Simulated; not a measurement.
# YMn4Al8 (I4/mmm): probes of nuclei, edges and cores

Aim: for YMn4Al8 (I4/mmm) in the cell below, make these runs: field gradients and densities at the nuclei; the cell as listed in the source, atoms relaxed.

Method: DFT r²SCAN, scalar-relativistic, plane waves, PAW.

## 1. Starting point

The structure is tetragonal, space group I4/mmm (No. 139). Conventional cell: a = 8.820 Å, b = 8.820 Å, c = 5.210 Å, α = 90.00°, β = 90.00°, γ = 90.00°. Y (site symmetry 4/mmm) is surrounded by 12 Al at 3.02 to 3.28 Å and 8 Mn at 3.38 Å. Mn (site symmetry 2/m) is surrounded by 8 Al at 2.57 to 2.69 Å and 2 Mn at 2.61 Å. Al (site symmetry m2m) has 4 Mn at 2.69 Å and 5 Al at 2.79 to 2.80 Å and 1 Y at 3.02 Å as nearest neighbours. Al (site symmetry m2m) has 4 Mn at 2.57 Å and 6 Al at 2.79 to 2.81 Å as nearest neighbours.

As a file:

```
Y Mn Al
1.0
    -4.40978    4.40978    2.60504
     4.40978   -4.40978    2.60504
     4.40978    4.40978   -2.60504
Y Mn Al
1 4 8
Direct
  0.00000 0.00000 0.00000
  0.50000 0.50000 0.50000
  0.50000 0.00000 0.00000
  0.00000 0.50000 0.00000
  0.00000 0.00000 0.50000
  0.00000 0.34190 0.34190
  0.34190 0.00000 0.34190
  0.65810 0.00000 0.65810
  0.00000 0.65810 0.65810
  0.50000 0.27434 0.77434
  0.27434 0.50000 0.77434
  0.72566 0.50000 0.22566
  0.50000 0.72566 0.22566
```

This cell comes from an earlier session at r²SCAN: 15.587 Å³/atom at 0.00 GPa, on a 8×8×8 mesh.

## 2. Field gradients and densities at the nuclei

Contents of input.yaml:

```yaml
crystal:
  lattice:
    - [-4.4097822588, 4.4097822588, 2.6050353361]
    - [4.4097822588, -4.4097822588, 2.6050353361]
    - [4.4097822588, 4.4097822588, -2.6050353361]
  atoms:
    - { symbol: "Y", position: [0.0, 0.0, 0.0] }
    - { symbol: Mn, position: [0.5, 0.5, 0.5], spin: 3.13 }
    - { symbol: Mn, position: [0.5, 0.0, 0.0], spin: 3.13 }
    - { symbol: Mn, position: [0.0, 0.5, 0.0], spin: 3.13 }
    - { symbol: Mn, position: [0.0, 0.0, 0.5], spin: 3.13 }
    - { symbol: Al, position: [0.0, 0.3418958698, 0.3418958698] }
    - { symbol: Al, position: [0.3418958698, 0.0, 0.3418958698] }
    - { symbol: Al, position: [0.6581041302, 0.0, 0.6581041302] }
    - { symbol: Al, position: [0.0, 0.6581041302, 0.6581041302] }
    - { symbol: Al, position: [0.5, 0.2743389181, 0.7743389181] }
    - { symbol: Al, position: [0.2743389181, 0.5, 0.7743389181] }
    - { symbol: Al, position: [0.7256610819, 0.5, 0.2256610819] }
    - { symbol: Al, position: [0.5, 0.7256610819, 0.2256610819] }
basis:
  ecutwfc: 500
  ecutrho_ratio: 4
kpoints:
  mp_grid: { grid: [8, 8, 8] }
hamiltonian:
  xc: r2scan
scf:
  occupations: { method: gaussian, width: 0.05 }
output:
  forces: true
  stress: true
  eigenvalues: true
  populations: true
  efg:
    contact_densities: true
    quadrupole_moments_barn: { Al: 0.1466, Mn: 0.33 }
magnetization:
  spin_polarized: true
checkpoint:
  read: start.run
  write: ck
  compress: false
  write_wavefunctions: false
  write_every: 100000
```

start.run is the folder with the converged state of an earlier run on this cell.

Run with:

```sh
$ dft run input.yaml --threads 8 --pin off --max-ram 22528MiB --backend cpu --events-out ev --progress --plain --runs-dir out
```

What it wrote:

```text
Warning: RAYON_NUM_THREADS=8 ignored (pool sized by the plan → 8); use --threads N
Y: output.efg is read without spin–orbit coupling, which moves field gradients at and beside such atoms by some per cent and up to a factor of two; PAW files take it under magnetization.noncollinear and magnetization.spin_orbit
Engine: dft, x86_64-unknown-linux-gnu
Pseudopotentials: kind: paw
Pseudopotential: Y, paw, valence charge 11, recommended cutoff 500 eV (meta_gga), Y.paw
Pseudopotential: Mn, paw, valence charge 15, recommended cutoff 500 eV (meta_gga), Mn.paw
Pseudopotential: Al, paw, valence charge 3, recommended cutoff 500 eV (meta_gga), Al.paw
Functional definition: r2SCAN
  parameter k0 = 0.174
  parameter k1 = 0.065
  parameter a1 = 4.9479
  exchange = r2scan_x(k0 = k0, k1 = k1, a1 = a1)
  correlation = r2scan_c
Crystal: 13 atoms, lattice volume = 202.632 Å³
Basis set: ecut = 500 eV, 5165 PW (Γ), exchange–correlation on 200×200×200 points (64 copies of the dense FFT grid, shifted against one another)
Bands: 67, of which v1, the nominal top of the filled ones, is band 48 counted from 1 (47 counted from 0)
Symmetry: 16 space group operations
Space group: I4/mmm (ITA 139), of the structure as read, at distance tolerance 5.9e-5 Å
Magnetic group: BNS 139.531 (UNI 1191), of the structure as read, at distance tolerance 5.9e-5 Å
k-points: 59 of 512
Non-local potential: Y, projectors of the file, l = 0: 3, l = 1: 2, l = 2: 2, l = 3: 1
Non-local potential: Mn, projectors of the file, l = 0: 3, l = 1: 2, l = 2: 3, l = 3: 1
Non-local potential: Al, projectors of the file, l = 0: 2, l = 1: 2, l = 2: 1
PAW form: soft (Blöchl's): semilocal exchange-correlation on the pseudo side does not see the compensation charge
PAW frozen core: Y, regenerated for the run's functional (the file was generated under x = pbe(κ = 0.804, μ = 0.2195149727645171), c = pbe(β = 0.06672455060314922))
PAW frozen core: Mn, regenerated for the run's functional (the file was generated under x = pbe(κ = 0.804, μ = 0.2195149727645171), c = pbe(β = 0.06672455060314922))
PAW frozen core: Al, regenerated for the run's functional (the file was generated under x = pbe(κ = 0.804, μ = 0.2195149727645171), c = pbe(β = 0.06672455060314922))
PAW one-centre angular grid: Y, 590 points (default); XC on 160 Gauss nodes
PAW one-centre angular grid: Mn, 590 points (default); XC on 160 Gauss nodes
PAW one-centre angular grid: Al, 302 points (default); XC on 160 Gauss nodes
Initial density: read from a saved state, or passed on in memory by an earlier SCF of this step, an earlier step, the calling program or the single point that the run made first
Stability of the state it starts from, as read at its close in the collinear treatment: not read, because the mixer in use, unlike msr1, does not test its closes by its own steps (another_mixer); its run was given moments
Starting moments: Σ|m| = 12.52 μB on 4 of 13 sites; this step starts from the density that it was given
Initial wavefunctions: pseudopotential atomic-orbital guess
Functional: x = r2scan, c = r2scan; τ floored in thin density (d = 2e-4 eV/Å³)
iter 1 solved again at ethr=1.50e-6 eV; its pass at ethr=3.10e-3 eV (dr2=1.42e-3 eV) is discarded
SCF iter   1: F=—  HF=-23803.748979 eV  |F-HF|=—  |Δ(HF+E_count)|=         —  Δρ=3.44e-7 (↑3.44e-7 ↓3.15e-7)  dr2=9.44e-10  dr2_τ=1.22e-11  dr2_m=6.15e-11  M=10.621 μB ∫|m|=13.754 μB  β_m=1.20  ethr=1.50e-6  ⟨swp⟩=3.0  Hψ=51317  notcnv=0
eigensolver tolerance schedule: the retry pair's looser diagonalisation over-reported the residual by 1504920.91 of it (diagonalisation noise at an unbounded share of the residual, at the tolerance the schedule requests for it); recorded, not acted on — ethr = c·dr2/N_el stays at c = 1.0e-1
preconditioner: auto → Kerker (q_TF=auto, 2.405 Å⁻¹)  [metal: Δε(μ)=0.001 eV  Ē_g=6.296 eV  σ=0.050 eV  W_gap=0.01  n_scr=44 (ndim 8)  ℏωp=19.3 eV  f_vac=0.000  D(μ)=5.06/eV (n_scr^D=36)]
spin=Collinear: Kerker preconditioning applied to the charge; magnetization (m = ρ↑ − ρ↓) channel mixes plain (no charge-response kernel on spin).
SCF iter   2: F=—  HF=-23803.749129 eV  |F-HF|=—  |Δ(HF+E_count)|=   1.50e-4  Δρ=3.00e-7 (↑2.54e-7 ↓3.00e-7)  dr2=2.14e-10  dr2_τ=2.61e-11  dr2_m=9.59e-11  M=10.621 μB ∫|m|=13.754 μB  β_m=1.20  ethr=1.00e-12  ⟨swp⟩=9.1  Hψ=35744  notcnv=0  κ⁻¹=1.0e0(r=1)
SCF iter   3: F=-23803.749129 eV  HF=-23803.749129 eV  |F-HF|=1.46e-11  |Δ(HF+E_count)|=  3.13e-10  Δρ=1.45e-7 (↑1.27e-7 ↓1.45e-7)  dr2=6.09e-11  dr2_τ=3.59e-12  dr2_m=1.58e-11  M=10.621 μB ∫|m|=13.754 μB  ethr=1.00e-12  ⟨swp⟩=1.0  Hψ=18322  notcnv=0
SCF 1 converged in 3 iterations: F = -23803.749129 eV  dr2 = 6.09e-11
this state was not tested for a lower state beside it, because the mixer in use, unlike msr1, does not test its closes by its own steps (another_mixer; see scf.mixing.algorithm and scf.lower_state_search)
SCF converged after 3 iterations
Magnetization: 10.6213 μB (52.8107 up, 42.1893 down)
Absolute magnetization: 13.7596 μB (∫|ρ↑−ρ↓|, with the PAW one-centre terms)
Spin contamination: 1.1333 ħ² per cell (⟨S²⟩ above its minimum at these occupations)
Per-site moments (μB) at R_I (Å): [(-0.14931084790874946, 1.2438412313258536), (2.8420898526309037, 1.0600668557878357), (2.8420898526309064, 1.0600668557878357), (2.842089852630905, 1.0600668557878357), (2.8420898526309033, 1.0600668557878357), (-0.05619773511437071, 1.1080042950369464), (-0.05619773511437069, 1.1080042950369464), (-0.056197735114371, 1.1080042950369464), (-0.056197735114370415, 1.1080042950369464), (-0.07707168208524343, 1.0600668557878357), (-0.07707168208524341, 1.0600668557878357), (-0.07707168208524326, 1.0600668557878357), (-0.07707168208524327, 1.0600668557878357)]
Free energy (F): -23803.749129 eV
Harris-Foulkes:  -23803.749129 eV  (|F-HF|=1.46e-11)
Internal energy: -23803.742802 eV  (E = F + TS)
E sigma→0 (E₀):  -23803.745965 eV
Entropy (-TS):   -0.006327 eV (-0.487 meV/atom)
Fermi energy:    10.834724 eV
--- Per-component energies (eV) ---
  E_band       = -1226.717329
  E_kinetic    = 1719.411461
  E_local      = -11815.293608  (includes V_loc(G=0)·N_el)
  E_nonlocal   = 1105.190255
  E_hartree    = 5083.138868
  E_xc         = -905.862508
  E_vxc        = -1124.609149  (∫ρ·V_xc dr)
  E_paw        = -11873.839794  (= ΣΔE_a)
  E_vpaw       = -1344.179433  (= ΣTr[D̂ρ^β])
  E_aug_tail   = -0.000020  (compensation charges beyond the density's cutoff)
  E_vtau       = 66.486051  (kinetic-family band-sum trace: ∫τ·v_τ [+ j·A + Jᵃ·Aᵃ] dr)
  E_ewald      = -7114.720466
  E_core_change = -1.766990  (= ΣΔE_core)
  E_smearing   = -0.006327  (= −TS)
  E_closure    = 0.000000  (closes the sum)
  Σ components = -23803.749129   (vs F -23803.749129, Δ=0.00e0)
--- Forces (eV/Å), atoms counted from 1 ---
  atom   1  Y      0.00000000     0.00000000     0.00000000
  atom   2  Mn     0.00000000     0.00000000     0.00000000
  atom   3  Mn     0.00000000    -0.00000000     0.00000000
  atom   4  Mn     0.00000000    -0.00000000     0.00000000
  atom   5  Mn     0.00000000     0.00000000     0.00000000
  atom   6  Al    -0.00364363    -0.00000000     0.00000000
  atom   7  Al     0.00000000    -0.00364363     0.00000000
  atom   8  Al     0.00000000     0.00364363     0.00000000
  atom   9  Al     0.00364363     0.00000000     0.00000000
  atom  10  Al    -0.00459022     0.00000000     0.00000000
  atom  11  Al     0.00000000    -0.00459022     0.00000000
  atom  12  Al     0.00000000     0.00459022    -0.00000000
  atom  13  Al     0.00459022     0.00000000     0.00000000
  max |Σ_I F_I| component: 4.34e-18 eV/Å
--- Stress (GPa, compression-positive) ---
       -0.002285       0.000000      -0.000000
        0.000000      -0.002285      -0.000000
        0.000000       0.000000       0.012127
  P = ⅓ Tr σ = 0.0025 GPa (0.025 kbar)
--- PAW observables at the nuclei: V_zz in 10²¹ V/m², potentials from the cell's mean, atoms counted from 1 ---
  atom   1  Y  V_zz =    +5.006659   η = 0.0000   by run symmetry: allowed
            electrostatic potential = -5715.864239 V   contact ρ = 443556.082571 e/Å³   contact ρ_s (e/Å³): all electrons -3.223559, valence -3.146919
  atom   2  Mn V_zz =    -6.139981   η = 0.0936   by run symmetry: allowed   C_q = -48.9931 MHz
            electrostatic potential = -3031.009931 V   contact ρ = 87706.616386 e/Å³   contact ρ_s (e/Å³): all electrons -0.576277, valence +5.716443
  atom   3  Mn V_zz =    -6.139981   η = 0.0936   by run symmetry: allowed   C_q = -48.9931 MHz
            electrostatic potential = -3031.009931 V   contact ρ = 87706.616386 e/Å³   contact ρ_s (e/Å³): all electrons -0.576277, valence +5.716443
  atom   4  Mn V_zz =    -6.139981   η = 0.0936   by run symmetry: allowed   C_q = -48.9931 MHz
            electrostatic potential = -3031.009931 V   contact ρ = 87706.616386 e/Å³   contact ρ_s (e/Å³): all electrons -0.576277, valence +5.716443
  atom   5  Mn V_zz =    -6.139981   η = 0.0936   by run symmetry: allowed   C_q = -48.9931 MHz
            electrostatic potential = -3031.009931 V   contact ρ = 87706.616386 e/Å³   contact ρ_s (e/Å³): all electrons -0.576277, valence +5.716443
  atom   6  Al V_zz =    -2.234843   η = 0.5478   by run symmetry: allowed   C_q = -7.9220 MHz
            electrostatic potential = -1232.122741 V   contact ρ = 10066.901748 e/Å³   contact ρ_s (e/Å³): all electrons -1.097863, valence -1.038990
  atom   7  Al V_zz =    -2.234843   η = 0.5478   by run symmetry: allowed   C_q = -7.9220 MHz
            electrostatic potential = -1232.122741 V   contact ρ = 10066.901748 e/Å³   contact ρ_s (e/Å³): all electrons -1.097863, valence -1.038990
  atom   8  Al V_zz =    -2.234843   η = 0.5478   by run symmetry: allowed   C_q = -7.9220 MHz
            electrostatic potential = -1232.122741 V   contact ρ = 10066.901748 e/Å³   contact ρ_s (e/Å³): all electrons -1.097863, valence -1.038990
  atom   9  Al V_zz =    -2.234843   η = 0.5478   by run symmetry: allowed   C_q = -7.9220 MHz
            electrostatic potential = -1232.122741 V   contact ρ = 10066.901748 e/Å³   contact ρ_s (e/Å³): all electrons -1.097863, valence -1.038990
  atom  10  Al V_zz =    +3.028904   η = 0.7728   by run symmetry: allowed   C_q = +10.7368 MHz
            electrostatic potential = -1232.484689 V   contact ρ = 10066.469832 e/Å³   contact ρ_s (e/Å³): all electrons -1.492603, valence -1.404801
  atom  11  Al V_zz =    +3.028904   η = 0.7728   by run symmetry: allowed   C_q = +10.7368 MHz
            electrostatic potential = -1232.484689 V   contact ρ = 10066.469832 e/Å³   contact ρ_s (e/Å³): all electrons -1.492603, valence -1.404801
  atom  12  Al V_zz =    +3.028904   η = 0.7728   by run symmetry: allowed   C_q = +10.7368 MHz
            electrostatic potential = -1232.484689 V   contact ρ = 10066.469832 e/Å³   contact ρ_s (e/Å³): all electrons -1.492603, valence -1.404801
  atom  13  Al V_zz =    +3.028904   η = 0.7728   by run symmetry: allowed   C_q = +10.7368 MHz
            electrostatic potential = -1232.484689 V   contact ρ = 10066.469832 e/Å³   contact ρ_s (e/Å³): all electrons -1.492603, valence -1.404801
--- Band table (eV; the first three rows and the last of 118) ---
  k-point 0 ↑: bands = ["-73.0413", "-73.0412", "-73.0141", "-73.0141", "-40.6449", "-40.6449", "-40.6287", "-40.6287", "-40.6190", "-40.6187", "-40.6030", "-40.6028", "-40.4135", "-40.4135", "-40.1721", "-40.1721", "-32.8464", "-12.3078", "-12.1995", "-12.1995", "0.2087", "4.0579", "4.0579", "4.0801", "4.5784", "5.3236", "5.6269", "6.5792", "6.7032", "6.7032", "6.8939", "7.1146", "7.2156", "7.3103", "7.5402", "7.5402", "7.8996", "8.0187", "8.1253", "8.3259", "8.3259", "8.6192", "8.6192", "8.8800", "8.8800", "8.9567", "9.1809", "9.3029", "9.3029", "9.3760", "9.3760", "9.3858", "9.3903", "11.0583", "11.7511", "11.7511", "13.7058", "14.3291", "14.3291", "14.7059", "14.7542", "14.7542", "14.8650", "15.1424", "15.2112", "16.0610", "16.3603"]
  k-point 1 ↑: bands = ["-73.0413", "-73.0412", "-73.0141", "-73.0141", "-40.6449", "-40.6449", "-40.6287", "-40.6287", "-40.6190", "-40.6188", "-40.6030", "-40.6028", "-40.4135", "-40.4135", "-40.1721", "-40.1721", "-32.8464", "-12.3078", "-12.1999", "-12.1995", "0.2704", "3.3458", "4.0780", "4.3326", "5.1291", "5.2945", "5.6295", "6.5392", "6.5795", "6.7321", "6.8361", "6.9459", "7.1719", "7.3873", "7.5883", "7.6848", "7.9110", "8.0103", "8.1240", "8.3182", "8.3429", "8.4529", "8.7032", "8.7292", "8.7447", "9.0470", "9.3005", "9.3032", "9.3741", "9.3758", "9.3926", "9.6022", "9.6356", "11.1359", "11.6929", "11.7042", "13.7923", "13.8459", "14.0940", "14.2562", "14.4730", "14.8091", "14.9790", "15.1684", "15.5639", "16.0377", "16.0468"]
  k-point 2 ↑: bands = ["-73.0413", "-73.0413", "-73.0141", "-73.0141", "-40.6449", "-40.6449", "-40.6287", "-40.6287", "-40.6190", "-40.6188", "-40.6030", "-40.6028", "-40.4135", "-40.4135", "-40.1721", "-40.1721", "-32.8464", "-12.3080", "-12.2008", "-12.1995", "0.4504", "2.6171", "4.1338", "4.5290", "5.1819", "5.6930", "5.8291", "6.3091", "6.3797", "6.6943", "6.8113", "6.8322", "7.1052", "7.6179", "7.6689", "7.7313", "7.9508", "7.9902", "8.1170", "8.1299", "8.3318", "8.3718", "8.5891", "8.6289", "9.0348", "9.1438", "9.3020", "9.3041", "9.3773", "9.3791", "9.7529", "9.9986", "10.0832", "11.3230", "11.5197", "11.5217", "13.0162", "13.2150", "14.0717", "14.1035", "14.2488", "14.5288", "14.6315", "15.1022", "15.5525", "15.8510", "15.9873"]
  k-point 58 ↓: bands = ["-69.0474", "-69.0474", "-69.0143", "-69.0143", "-36.6951", "-36.6945", "-36.5814", "-36.5803", "-36.5484", "-36.5484", "-36.5234", "-36.5234", "-36.5047", "-36.5037", "-36.3467", "-36.3467", "-32.9475", "-12.3868", "-12.3536", "-12.3536", "1.4392", "2.3157", "2.3157", "3.0329", "5.8592", "5.9498", "7.6709", "7.6709", "8.1877", "8.1877", "8.5720", "8.5720", "8.8283", "8.8771", "8.8771", "8.8857", "9.0170", "9.0980", "9.6936", "9.8286", "9.9301", "9.9301", "10.1314", "10.7890", "10.7890", "10.9692", "11.9850", "12.1080", "12.5117", "12.5117", "12.6390", "13.0730", "13.3057", "13.3892", "13.4329", "13.4904", "13.6817", "14.0515", "14.0515", "14.6342", "14.6342", "14.6792", "15.3573", "15.3573", "15.3799", "15.7058", "16.0009"]
--- Löwdin populations: 13 sites ---
  site symbol       q [e]    m [muB]
     0      Y     10.6867    -0.3006
     1     Mn     14.3910     3.0393
     2     Mn     14.3910     3.0393
     3     Mn     14.3910     3.0393
     4     Mn     14.3910     3.0393
     5     Al      3.2176    -0.1321
     6     Al      3.2176    -0.1321
     7     Al      3.2176    -0.1321
     8     Al      3.2176    -0.1321
     9     Al      3.2740    -0.1680
    10     Al      3.2740    -0.1680
    11     Al      3.2740    -0.1680
    12     Al      3.2740    -0.1680
  spilling = 0.008243 (of n_electrons = 95.000000)
```

It took 13 s on 8 threads of Intel Xeon 6975P-C (Granite Rapids), shared host; peak memory 2.7 GiB.

Read off: volume 15.587 Å³/atom, pressure 0.00 GPa, no gap, moments in the atoms' spheres Y -0.15; Mn 2.84; Al -0.06, -0.08 μB.

```tsv
site	Vzz (10²¹ V/m²)	η	isotope	CQ (MHz)
Y1	5.007	0.00	-	-
Mn2	-6.140	0.09	55Mn	-48.99
Mn3	-6.140	0.09	55Mn	-48.99
Mn4	-6.140	0.09	55Mn	-48.99
Mn5	-6.140	0.09	55Mn	-48.99
Al6	-2.235	0.55	27Al	-7.92
Al7	-2.235	0.55	27Al	-7.92
Al8	-2.235	0.55	27Al	-7.92
Al9	-2.235	0.55	27Al	-7.92
Al10	3.029	0.77	27Al	10.74
Al11	3.029	0.77	27Al	10.74
Al12	3.029	0.77	27Al	10.74
Al13	3.029	0.77	27Al	10.74
```

[end of part 1 of 2]
